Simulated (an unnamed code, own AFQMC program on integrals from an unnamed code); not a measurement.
**AlSi₂H₇O₃ (singlet): quantum Monte Carlo beside coupled cluster, def2-SVP**

Aim: compute AlSi₂H₇O₃ (singlet) with auxiliary-field quantum Monte Carlo on the same integrals as coupled cluster, and set the energies side by side.

Computed with the unnamed code, Gaussian basis, and an in-house AFQMC program on its integrals; all values are calculated. Level: def2-SVP, frozen cores.

To be run: PBE (unrestricted); CCSD(T) on RHF; r2SCAN (unrestricted); PBE0 (unrestricted); CCSD(T) on RHF; B3LYP (unrestricted); wB97M-V (unrestricted); B2PLYP (unrestricted); MP2 on RHF; PBE (unrestricted); r2SCAN (unrestricted); PBE0 (unrestricted); B3LYP (unrestricted); wB97M-V (unrestricted); B2PLYP (unrestricted); Phaseless AFQMC, CISD trial on RHF; UHF.

20 further runs of the same task are left out: 5 that didn't finish, 15 set aside as unsound or not needed.

### Step 1. What is computed

The geometry is a PBE0/def2-SVP stationary point (not a proven minimum).

13 atoms, charge 0, spin multiplicity 1.

Atoms are counted from 1 here; the program's logs count them from 0.

Bond lengths: O1–Al2 1.691 Å, O1–H7 0.958 Å, Al2–O3 1.683 Å, Al2–O5 1.689 Å, O3–Si4 1.645 Å, Si4–H8 1.494 Å, Si4–H9 1.495 Å, Si4–H10 1.495 Å, O5–Si6 1.646 Å, Si6–H11 1.495 Å, Si6–H12 1.495 Å, Si6–H13 1.495 Å. Angles: Al2–O1–H7 124.3°, O1–Al2–O3 118.4°, O1–Al2–O5 121.1°, O3–Al2–O5 120.5°, Al2–O3–Si4 169.1°, O3–Si4–H8 109.9°, O3–Si4–H9 110.4°, O3–Si4–H10 110.6°, H8–Si4–H9 108.6°, H8–Si4–H10 108.5°, H9–Si4–H10 108.7°, Al2–O5–Si6 166.3°, O5–Si6–H11 109.9°, O5–Si6–H12 111.0°, O5–Si6–H13 110.0°, H11–Si6–H12 108.6°, H11–Si6–H13 108.7°, H12–Si6–H13 108.6°.

### Step 2. PBE (unrestricted)

Contents of in.yaml:

```yaml
crystal:
  periodic: [false, false, false]
  atoms:
    - {symbol: O, position_ang: [1.458815, 1.672620, -1.471442]}
    - {symbol: Al, position_ang: [0.480115, 0.629599, -0.569494]}
    - {symbol: O, position_ang: [1.204298, -0.325538, 0.612463]}
    - {symbol: Si, position_ang: [2.175331, -1.114161, 1.680870]}
    - {symbol: O, position_ang: [-1.184316, 0.542299, -0.840586]}
    - {symbol: Si, position_ang: [-2.791096, 0.183645, -0.823855]}
    - {symbol: H, position_ang: [1.136679, 2.249616, -2.164922]}
    - {symbol: H, position_ang: [1.412273, -2.211441, 2.348845]}
    - {symbol: H, position_ang: [2.669828, -0.171091, 2.730086]}
    - {symbol: H, position_ang: [3.352552, -1.712444, 0.980321]}
    - {symbol: H, position_ang: [-3.246398, -0.179076, -2.200397]}
    - {symbol: H, position_ang: [-3.073155, -0.966164, 0.089414]}
    - {symbol: H, position_ang: [-3.574627, 1.367536, -0.356602]}
basis:
  gaussian: {orbitals: def2-SVP}
magnetization: {spin_polarized: true, initial_magnetization: 0}
hamiltonian: {xc: {name: PBE}}
output: {orbitals: {seedname: orbitals}}
```

Started as:

```sh
dft run in.yaml --threads 1 --pin off --events-out ev --progress --plain --max-ram 8192MiB --backend cpu
```

The program printed:

```text
Functional definition: PBE
  name "PBE"
  cite "Perdew, Burke & Ernzerhof, Phys. Rev. Lett. 77, 3865 (1996) doi:10.1103/PhysRevLett.77.3865"
  parent pbe
  parameter kappa = 0.804
  parameter beta = 0.06672455060314922
  exchange = pbe_x(kappa = kappa, mu = beta*pi^2/3)
  correlation = pbe_c(beta = beta)
1420 factors; their error is unknown
mean field evaluation 1: about -28565.0976 eV, gradient 7.1e1 eV
mean field evaluation 2: about -28475.7938 eV, gradient 1.6e2 eV
mean field evaluation 4: about -28582.7021 eV, gradient 4.8e0 eV
mean field evaluation 8: about -28582.7322 eV, gradient 1.4e-1 eV
mean field evaluation 16: about -28582.7322 eV, gradient 3.8e-5 eV
mean field -28582.73223193 eV, -1050.3960354515 hartree, gradient 3.8e-5 eV, S^2 0.000000; 0 other end points of the search recorded, 0 dependent functions left out
reference -28582.73228282 eV, -1050.3960373217 hartree; 36, 36 occupied and 95, 95 virtual orbitals, 1420 factors
Total energy: -28582.73228282 eV, -1050.3960373217 hartree
```

Run time: 5.5 s. Hardware: 1 thread of AMD EPYC 7R13 (Zen 3), shared host; peak memory 0.73 GiB.

From the report: ⟨S²⟩ of the determinant 0.000 (pure singlet: 0.00).

### Step 3. CCSD(T) on RHF

Changes to in.yaml since step 2:

```diff
@@ -18,4 +18,3 @@
   gaussian: {orbitals: def2-SVP}
-magnetization: {spin_polarized: true, initial_magnetization: 0}
-hamiltonian: {xc: {name: PBE}}
-output: {orbitals: {seedname: orbitals}}
+magnetization: {spin_polarized: false}
+correlation: {method: ccsd_t, electrons: outside_noble_gas, hamiltonian_folder: ham}
```

Started as:

```sh
dft run in.yaml --threads 1 --pin off --events-out ev --progress --plain --max-ram 24576MiB --backend cuda --devices 0, --max-vram 18GiB
```

The program printed (excerpt; [...] marks lines left out):

```text
Functional definition: HF
  name "HF"
  cite "Fock, Z. Phys. 61, 126 (1930) doi:10.1007/BF01340294"
  parent pbe
[...]
1229 factors; integrals over basis functions are off by at most 1.2e-3 eV
[...]
mean field -28525.08511363 eV, -1048.2775429287 hartree, gradient 1.3e-6 eV, S^2 0.000000; 0 other end points of the search recorded, 0 dependent functions left out
18 core orbitals not correlated: weight in the atoms' cores, before any rotation towards them, 1.000 or more for the frozen orbitals, at most 0.000 for the correlated occupied ones
reference -28525.08511363 eV, -1048.2775429287 hartree; 18, 18 occupied and 95, 95 virtual orbitals, 1229 factors
second order -21.93141972 eV of doubles, -0.00000000 eV of singles
cycle   1  -22.60907670 eV  change   -6.8e-1 eV  update   1.2e-1
[...]
cycle   9  -23.39198716 eV  change   -9.7e-6 eV  update   1.7e-5
perturbative correction -0.47313200 eV, -0.0173872803 hartree
Total energy: -28548.95023279 eV, -1049.1545698817 hartree
```

It took 11 s on 1 × NVIDIA H100 80GB HBM3 with 1 thread of AMD EPYC 7R13 (Zen 3), shared host; peak host memory 0.77 GiB.

From the report: correlation -23.8651 eV; T1 0.013; largest double amplitude 0.04.

This run also writes the integrals to the folder ham.

### Step 4. r2SCAN (unrestricted)

Changes to in.yaml since step 3:

```diff
@@ -18,3 +18,3 @@
   gaussian: {orbitals: def2-SVP}
-magnetization: {spin_polarized: false}
-correlation: {method: ccsd_t, electrons: outside_noble_gas, hamiltonian_folder: ham}
+magnetization: {spin_polarized: true, initial_magnetization: 0}
+hamiltonian: {xc: {name: r2SCAN}}
```

Started as:

```sh
dft run in.yaml --threads 1 --pin off --events-out ev --progress --plain --max-ram 8192MiB --backend cpu
```

The program printed:

```text
Functional definition: r2SCAN
  name "r2SCAN"
  cite "Furness, Kaplan, Ning, Perdew & Sun, J. Phys. Chem. Lett. 11, 8208 (2020) doi:10.1021/acs.jpclett.0c02405"
  cite "Furness, Kaplan, Ning, Perdew & Sun, J. Phys. Chem. Lett. 11, 9248 (2020) doi:10.1021/acs.jpclett.0c03077"
  parent r2scan
  parameter k0 = 0.174
  parameter k1 = 0.065
  parameter a1 = 4.9479
  exchange = r2scan_x(k0 = k0, k1 = k1, a1 = a1)
  correlation = r2scan_c
1420 factors; their error is unknown
mean field evaluation 1: about -28581.9319 eV, gradient 6.5e1 eV
mean field evaluation 2: about -28534.0010 eV, gradient 1.3e2 eV
mean field evaluation 4: about -28596.6891 eV, gradient 4.1e0 eV
mean field evaluation 8: about -28596.7616 eV, gradient 2.5e-1 eV
mean field evaluation 16: about -28596.6695 eV, gradient 8.3e-5 eV
mean field -28596.66947774 eV, -1050.9082197881 hartree, gradient 8.3e-5 eV, S^2 0.000000; 0 other end points of the search recorded, 0 dependent functions left out
reference -28596.66949507 eV, -1050.9082204249 hartree; 36, 36 occupied and 95, 95 virtual orbitals, 1420 factors
Total energy: -28596.66949507 eV, -1050.9082204249 hartree
```

Wall time 13 s (1 thread of AMD EPYC 7R13 (Zen 3), shared host); peak memory 0.73 GiB.

From the report: ⟨S²⟩ of the determinant 0.000 (pure singlet: 0.00).

### Step 5. PBE0 (unrestricted)

Changes to in.yaml since step 4:

```diff
@@ -19,2 +19,3 @@
 magnetization: {spin_polarized: true, initial_magnetization: 0}
-hamiltonian: {xc: {name: r2SCAN}}
+hamiltonian: {xc: {name: PBE0}}
+output: {orbitals: {seedname: orbitals}}
```

The command is unchanged.

The program printed:

```text
Functional definition: PBE0
  name "PBE0"
  cite "Adamo & Barone, J. Chem. Phys. 110, 6158 (1999) doi:10.1063/1.478522"
  cite "Perdew, Burke & Ernzerhof, Phys. Rev. Lett. 77, 3865 (1996) doi:10.1103/PhysRevLett.77.3865"
  parent pbe
  parameter a = 0.25
  parameter kappa = 0.804
  parameter beta = 0.06672455060314922
  exchange = (1 - a)*pbe_x(kappa = kappa, mu = beta*pi^2/3) + a*exact_x
  correlation = pbe_c(beta = beta)
1229 factors; integrals over basis functions are off by at most 1.2e-3 eV
mean field evaluation 1: about -28573.0160 eV, gradient 5.9e1 eV
mean field evaluation 2: about -28551.3038 eV, gradient 9.6e1 eV
mean field evaluation 4: about -28585.0985 eV, gradient 3.5e0 eV
mean field evaluation 8: about -28585.2520 eV, gradient 1.2e-1 eV
mean field evaluation 16: about -28585.2521 eV, gradient 5.9e-5 eV
mean field -28585.25209919 eV, -1050.4886388653 hartree, gradient 5.9e-5 eV, S^2 0.000000; 0 other end points of the search recorded, 0 dependent functions left out
reference -28585.25213801 eV, -1050.4886402922 hartree; 36, 36 occupied and 95, 95 virtual orbitals, 1229 factors
Total energy: -28585.25213801 eV, -1050.4886402922 hartree
```

Run time: 7.5 s. Hardware: 1 thread of AMD EPYC 7R13 (Zen 3), shared host; peak memory 0.73 GiB.

From the report: ⟨S²⟩ of the determinant 0.000 (pure singlet: 0.00).

### Step 6. CCSD(T) on RHF

Changes to in.yaml since step 5:

```diff
@@ -17,5 +17,4 @@
 basis:
-  gaussian: {orbitals: def2-SVP}
-magnetization: {spin_polarized: true, initial_magnetization: 0}
-hamiltonian: {xc: {name: PBE0}}
-output: {orbitals: {seedname: orbitals}}
+  gaussian: {orbitals: def2-TZVPP}
+magnetization: {spin_polarized: false}
+correlation: {method: ccsd_t, electrons: outside_noble_gas}
```

Started as:

```sh
dft run in.yaml --threads 1 --pin off --events-out ev --progress --plain --max-ram 24576MiB --backend cuda --devices 0, --max-vram 18GiB
```

The program printed (excerpt; [...] marks lines left out):

```text
Functional definition: HF
  name "HF"
  cite "Fock, Z. Phys. 61, 126 (1930) doi:10.1007/BF01340294"
  parent pbe
[...]
1871 factors; integrals over basis functions are off by at most 1.1e-3 eV
[...]
mean field -28541.19989569 eV, -1048.8697502463 hartree, gradient 2.8e-6 eV, S^2 0.000000; 0 other end points of the search recorded, 0 dependent functions left out
18 core orbitals not correlated: weight in the atoms' cores, before any rotation towards them, 1.000 or more for the frozen orbitals, at most 0.000 for the correlated occupied ones
reference -28541.19989569 eV, -1048.8697502463 hartree; 18, 18 occupied and 281, 281 virtual orbitals, 1871 factors
second order -28.06397333 eV of doubles, -0.00000000 eV of singles
cycle   1  -28.39918201 eV  change   -3.4e-1 eV  update   1.2e-1
[...]
cycle   9  -29.28133607 eV  change   -1.6e-5 eV  update   2.3e-5
perturbative correction -0.97827841 eV, -0.0359510685 hartree
Total energy: -28571.45951016 eV, -1049.9817705676 hartree
```

It took 15 s on 1 × NVIDIA H100 80GB HBM3 with 1 thread of AMD EPYC 7R13 (Zen 3), shared host; peak host memory 0.83 GiB.

From the report: correlation -30.2596 eV; T1 0.012; largest double amplitude 0.02.

### Step 7. B3LYP (unrestricted)

Changes to in.yaml since step 6:

```diff
@@ -17,4 +17,4 @@
 basis:
-  gaussian: {orbitals: def2-TZVPP}
-magnetization: {spin_polarized: false}
-correlation: {method: ccsd_t, electrons: outside_noble_gas}
+  gaussian: {orbitals: def2-SVP}
+magnetization: {spin_polarized: true, initial_magnetization: 0}
+hamiltonian: {xc: {name: B3LYP}}
```

Started as:

```sh
dft run in.yaml --threads 1 --pin off --events-out ev --progress --plain --max-ram 8192MiB --backend cpu
```

The program printed (excerpt; [...] marks lines left out):

```text
Functional definition: B3LYP
  name "B3LYP"
  cite "Stephens, Devlin, Chabalowski & Frisch, J. Phys. Chem. 98, 11623 (1994) doi:10.1021/j100096a001"
  cite "Becke, Phys. Rev. A 38, 3098 (1988) doi:10.1103/PhysRevA.38.3098"
  cite "Lee, Yang & Parr, Phys. Rev. B 37, 785 (1988) doi:10.1103/PhysRevB.37.785"
  cite "Vosko, Wilk & Nusair, Can. J. Phys. 58, 1200 (1980) doi:10.1139/p80-159"
[...]
1229 factors; integrals over basis functions are off by at most 1.2e-3 eV
[...]
mean field -28603.65320373 eV, -1051.1648669844 hartree, gradient 1.1e-5 eV, S^2 0.000000; 0 other end points of the search recorded, 0 dependent functions left out
reference -28603.65355605 eV, -1051.1648799320 hartree; 36, 36 occupied and 95, 95 virtual orbitals, 1229 factors
Total energy: -28603.65355605 eV, -1051.1648799320 hartree
```

Wall time 7.5 s (1 thread of AMD EPYC 7R13 (Zen 3), shared host); peak memory 0.73 GiB.

From the report: ⟨S²⟩ of the determinant 0.000 (pure singlet: 0.00).

### Step 8. wB97M-V (unrestricted)

Changes to in.yaml since step 7:

```diff
@@ -19,2 +19,3 @@
 magnetization: {spin_polarized: true, initial_magnetization: 0}
-hamiltonian: {xc: {name: B3LYP}}
+hamiltonian: {xc: {name: wB97M-V}}
+output: {orbitals: {seedname: orbitals}}
```

The command is unchanged.

The program printed (excerpt; [...] marks lines left out):

```text
Functional definition: wB97M-V
  name "wB97M-V"
  cite "Mardirossian & Head-Gordon, J. Chem. Phys. 144, 214110 (2016) doi:10.1063/1.4952647"
  cite "Becke, J. Chem. Phys. 107, 8554 (1997) doi:10.1063/1.475007"
  cite "Vydrov & Van Voorhis, J. Chem. Phys. 133, 244103 (2010) doi:10.1063/1.3521275"
  # Of w^i u^j: cxij and so on, Table III.
[...]
  gx(w, u) = 1 - cx + cx01*u + cx10*w
  gss(w, u) = css00 + css04*u^4 + css10*w + css20*w^2 + css43*w^4*u^3
  gos(w, u) = cos00 + cos10*w + (cos20 + cos21*u)*w^2 + (cos60 + cos61*u)*w^6
[...]
      + integral(e_c_pw_mod_opposite_spin*gos(b97_w_opposite, b97_u_opposite)) + vv10(b, c)
1229 factors; integrals over basis functions are off by at most 1.2e-3 eV
411 factors; integrals over basis functions are off by at most 7.9e-6 eV
[...]
mean field -28598.19627970 eV, -1050.9643287252 hartree, gradient 3.2e-5 eV, S^2 0.000000; 0 other end points of the search recorded, 0 dependent functions left out
reference -28598.19633988 eV, -1050.9643309370 hartree; 36, 36 occupied and 95, 95 virtual orbitals, 1229 factors
Total energy: -28598.19633988 eV, -1050.9643309370 hartree
```

Wall time 29 s (1 thread of AMD EPYC 7R13 (Zen 3), shared host); peak memory 0.82 GiB.

From the report: ⟨S²⟩ of the determinant 0.000 (pure singlet: 0.00).

### Step 9. B2PLYP (unrestricted)

Changes to in.yaml since step 8:

```diff
@@ -19,3 +19,3 @@
 magnetization: {spin_polarized: true, initial_magnetization: 0}
-hamiltonian: {xc: {name: wB97M-V}}
-output: {orbitals: {seedname: orbitals}}
+hamiltonian: {xc: {name: B2PLYP}}
+correlation: {electrons: outside_noble_gas}
```

Same command.

The program printed (excerpt; [...] marks lines left out):

```text
Functional definition: B2PLYP
  name "B2PLYP"
  cite "Grimme, J. Chem. Phys. 124, 034108 (2006) doi:10.1063/1.2148954"
  cite "Becke, Phys. Rev. A 38, 3098 (1988) doi:10.1103/PhysRevA.38.3098"
  cite "Lee, Yang & Parr, Phys. Rev. B 37, 785 (1988) doi:10.1103/PhysRevB.37.785"
[...]
1229 factors; integrals over basis functions are off by at most 1.2e-3 eV
[...]
mean field -28579.17870834 eV, -1050.2654458682 hartree, gradient 3.9e-6 eV, S^2 0.000000; 0 other end points of the search recorded, 0 dependent functions left out
18 core orbitals not correlated: weight in the atoms' cores, before any rotation towards them, 1.000 or more for the frozen orbitals, at most 0.000 for the correlated occupied ones
reference -28579.17893633 eV, -1050.2654542469 hartree; 18, 18 occupied and 95, 95 virtual orbitals, 1229 factors
second order -26.80145196 eV of doubles, -0.00000000 eV of singles
Total energy: -28586.41532836 eV, -1050.5313867490 hartree
```

Wall time 9.5 s (1 thread of AMD EPYC 7R13 (Zen 3), shared host); peak memory 0.73 GiB.

From the report: ⟨S²⟩ of the determinant 0.000 (pure singlet: 0.00).

### Step 10. MP2 on RHF

Changes to in.yaml since step 9:

```diff
@@ -17,5 +17,4 @@
 basis:
-  gaussian: {orbitals: def2-SVP}
-magnetization: {spin_polarized: true, initial_magnetization: 0}
-hamiltonian: {xc: {name: B2PLYP}}
-correlation: {electrons: outside_noble_gas}
+  gaussian: {orbitals: "def2-QZVPP.json"}
+magnetization: {spin_polarized: false}
+correlation: {method: mp2, electrons: outside_noble_gas}
```

Started as:

```sh
dft run in.yaml --threads 1 --pin off --events-out ev --progress --plain --max-ram 24576MiB --backend cuda --devices 0, --max-vram 18GiB
```

The program printed:

```text
Functional definition: HF
  name "HF"
  cite "Fock, Z. Phys. 61, 126 (1930) doi:10.1007/BF01340294"
  parent pbe
  exchange = exact_x
  correlation = 0
3528 factors; integrals over basis functions are off by at most 6.4e-4 eV
mean field evaluation 1: about -28534.2137 eV, gradient 6.6e1 eV
mean field evaluation 2: about -28534.3537 eV, gradient 6.6e1 eV
mean field evaluation 4: about -28542.1575 eV, gradient 3.9e0 eV
mean field evaluation 8: about -28542.2388 eV, gradient 3.8e-1 eV
mean field -28542.23930892 eV, -1048.9079479782 hartree, gradient 1.5e-6 eV, S^2 0.000000; 0 other end points of the search recorded, 0 dependent functions left out
18 core orbitals not correlated: weight in the atoms' cores, before any rotation towards them, 1.000 or more for the frozen orbitals, at most 0.000 for the correlated occupied ones
reference -28542.23930892 eV, -1048.9079479782 hartree; 18, 18 occupied and 555, 555 virtual orbitals, 3528 factors
second order -30.31893830 eV of doubles, -0.00000000 eV of singles
Total energy: -28572.55824722 eV, -1050.0221484098 hartree
```

It took 18 s on 1 × NVIDIA H100 80GB HBM3 with 1 thread of AMD EPYC 7R13 (Zen 3), shared host; peak host memory 1.2 GiB.

### Step 11. PBE (unrestricted)

Changes to in.yaml since step 10:

```diff
@@ -17,4 +17,5 @@
 basis:
-  gaussian: {orbitals: "def2-QZVPP.json"}
-magnetization: {spin_polarized: false}
-correlation: {method: mp2, electrons: outside_noble_gas}
+  gaussian: {orbitals: def2-TZVP}
+magnetization: {spin_polarized: true, initial_magnetization: 0}
+hamiltonian: {xc: {name: PBE}}
+output: {orbitals: {seedname: orbitals}}
```

Launched as before.

The program printed:

```text
Functional definition: PBE
  name "PBE"
  cite "Perdew, Burke & Ernzerhof, Phys. Rev. Lett. 77, 3865 (1996) doi:10.1103/PhysRevLett.77.3865"
  parent pbe
  parameter kappa = 0.804
  parameter beta = 0.06672455060314922
  exchange = pbe_x(kappa = kappa, mu = beta*pi^2/3)
  correlation = pbe_c(beta = beta)
1524 factors; their error is unknown
mean field evaluation 1: about -28577.6578 eV, gradient 8.1e1 eV
mean field evaluation 2: about -28459.4177 eV, gradient 1.8e2 eV
mean field evaluation 4: about -28598.5436 eV, gradient 6.0e0 eV
mean field evaluation 8: about -28598.7602 eV, gradient 2.8e-1 eV
mean field evaluation 16: about -28598.7430 eV, gradient 8.3e-5 eV
mean field -28598.74303537 eV, -1050.9844216256 hartree, gradient 3.4e-5 eV, S^2 0.000000; 0 other end points of the search recorded, 0 dependent functions left out
reference -28598.74309466 eV, -1050.9844238046 hartree; 36, 36 occupied and 210, 210 virtual orbitals, 1524 factors
Total energy: -28598.74309466 eV, -1050.9844238046 hartree
```

Wall time 12 s (1 × NVIDIA H100 80GB HBM3 with 1 thread of AMD EPYC 7R13 (Zen 3), shared host); peak host memory 0.86 GiB.

From the report: ⟨S²⟩ of the determinant 0.000 (pure singlet: 0.00).

### Step 12. r2SCAN (unrestricted)

Changes to in.yaml since step 11:

```diff
@@ -19,3 +19,2 @@
 magnetization: {spin_polarized: true, initial_magnetization: 0}
-hamiltonian: {xc: {name: PBE}}
-output: {orbitals: {seedname: orbitals}}
+hamiltonian: {xc: {name: r2SCAN}}
```

Launched as before.

The program printed:

```text
Functional definition: r2SCAN
  name "r2SCAN"
  cite "Furness, Kaplan, Ning, Perdew & Sun, J. Phys. Chem. Lett. 11, 8208 (2020) doi:10.1021/acs.jpclett.0c02405"
  cite "Furness, Kaplan, Ning, Perdew & Sun, J. Phys. Chem. Lett. 11, 9248 (2020) doi:10.1021/acs.jpclett.0c03077"
  parent r2scan
  parameter k0 = 0.174
  parameter k1 = 0.065
  parameter a1 = 4.9479
  exchange = r2scan_x(k0 = k0, k1 = k1, a1 = a1)
  correlation = r2scan_c
1524 factors; their error is unknown
mean field evaluation 1: about -28594.9724 eV, gradient 7.5e1 eV
mean field evaluation 2: about -28530.4934 eV, gradient 1.4e2 eV
mean field evaluation 4: about -28612.5174 eV, gradient 5.3e0 eV
mean field evaluation 8: about -28612.6343 eV, gradient 1.4e-1 eV
mean field evaluation 16: about -28612.6169 eV, gradient 1.2e-4 eV
mean field -28612.61686885 eV, -1051.4942756018 hartree, gradient 2.1e-5 eV, S^2 0.000000; 0 other end points of the search recorded, 0 dependent functions left out
reference -28612.61689156 eV, -1051.4942764366 hartree; 36, 36 occupied and 210, 210 virtual orbitals, 1524 factors
Total energy: -28612.61689156 eV, -1051.4942764366 hartree
```

It took 15 s on 1 × NVIDIA H100 80GB HBM3 with 1 thread of AMD EPYC 7R13 (Zen 3), shared host; peak host memory 0.94 GiB.

From the report: ⟨S²⟩ of the determinant 0.000 (pure singlet: 0.00).

### Step 13. PBE0 (unrestricted)

Changes to in.yaml since step 12:

```diff
@@ -19,2 +19,3 @@
 magnetization: {spin_polarized: true, initial_magnetization: 0}
-hamiltonian: {xc: {name: r2SCAN}}
+hamiltonian: {xc: {name: PBE0}}
+output: {orbitals: {seedname: orbitals}}
```

Launched as before.

The program printed:

```text
Functional definition: PBE0
  name "PBE0"
  cite "Adamo & Barone, J. Chem. Phys. 110, 6158 (1999) doi:10.1063/1.478522"
  cite "Perdew, Burke & Ernzerhof, Phys. Rev. Lett. 77, 3865 (1996) doi:10.1103/PhysRevLett.77.3865"
  parent pbe
  parameter a = 0.25
  parameter kappa = 0.804
  parameter beta = 0.06672455060314922
  exchange = (1 - a)*pbe_x(kappa = kappa, mu = beta*pi^2/3) + a*exact_x
  correlation = pbe_c(beta = beta)
1576 factors; their error is unknown
mean field evaluation 1: about -28586.7471 eV, gradient 6.7e1 eV
mean field evaluation 2: about -28556.3713 eV, gradient 1.1e2 eV
mean field evaluation 4: about -28600.9761 eV, gradient 4.0e0 eV
mean field evaluation 8: about -28601.0276 eV, gradient 2.8e-2 eV
mean field evaluation 16: about -28601.1219 eV, gradient 4.2e-5 eV
mean field -28601.12185827 eV, -1051.0718417548 hartree, gradient 4.2e-5 eV, S^2 0.000000; 0 other end points of the search recorded, 0 dependent functions left out
reference -28601.12190304 eV, -1051.0718434000 hartree; 36, 36 occupied and 210, 210 virtual orbitals, 1576 factors
Total energy: -28601.12190304 eV, -1051.0718434000 hartree
```

Run time: 16 s. Hardware: 1 × NVIDIA H100 80GB HBM3 with 1 thread of AMD EPYC 7R13 (Zen 3), shared host; peak host memory 0.88 GiB.

From the report: ⟨S²⟩ of the determinant 0.000 (pure singlet: 0.00).

[end of part 1 of 2]
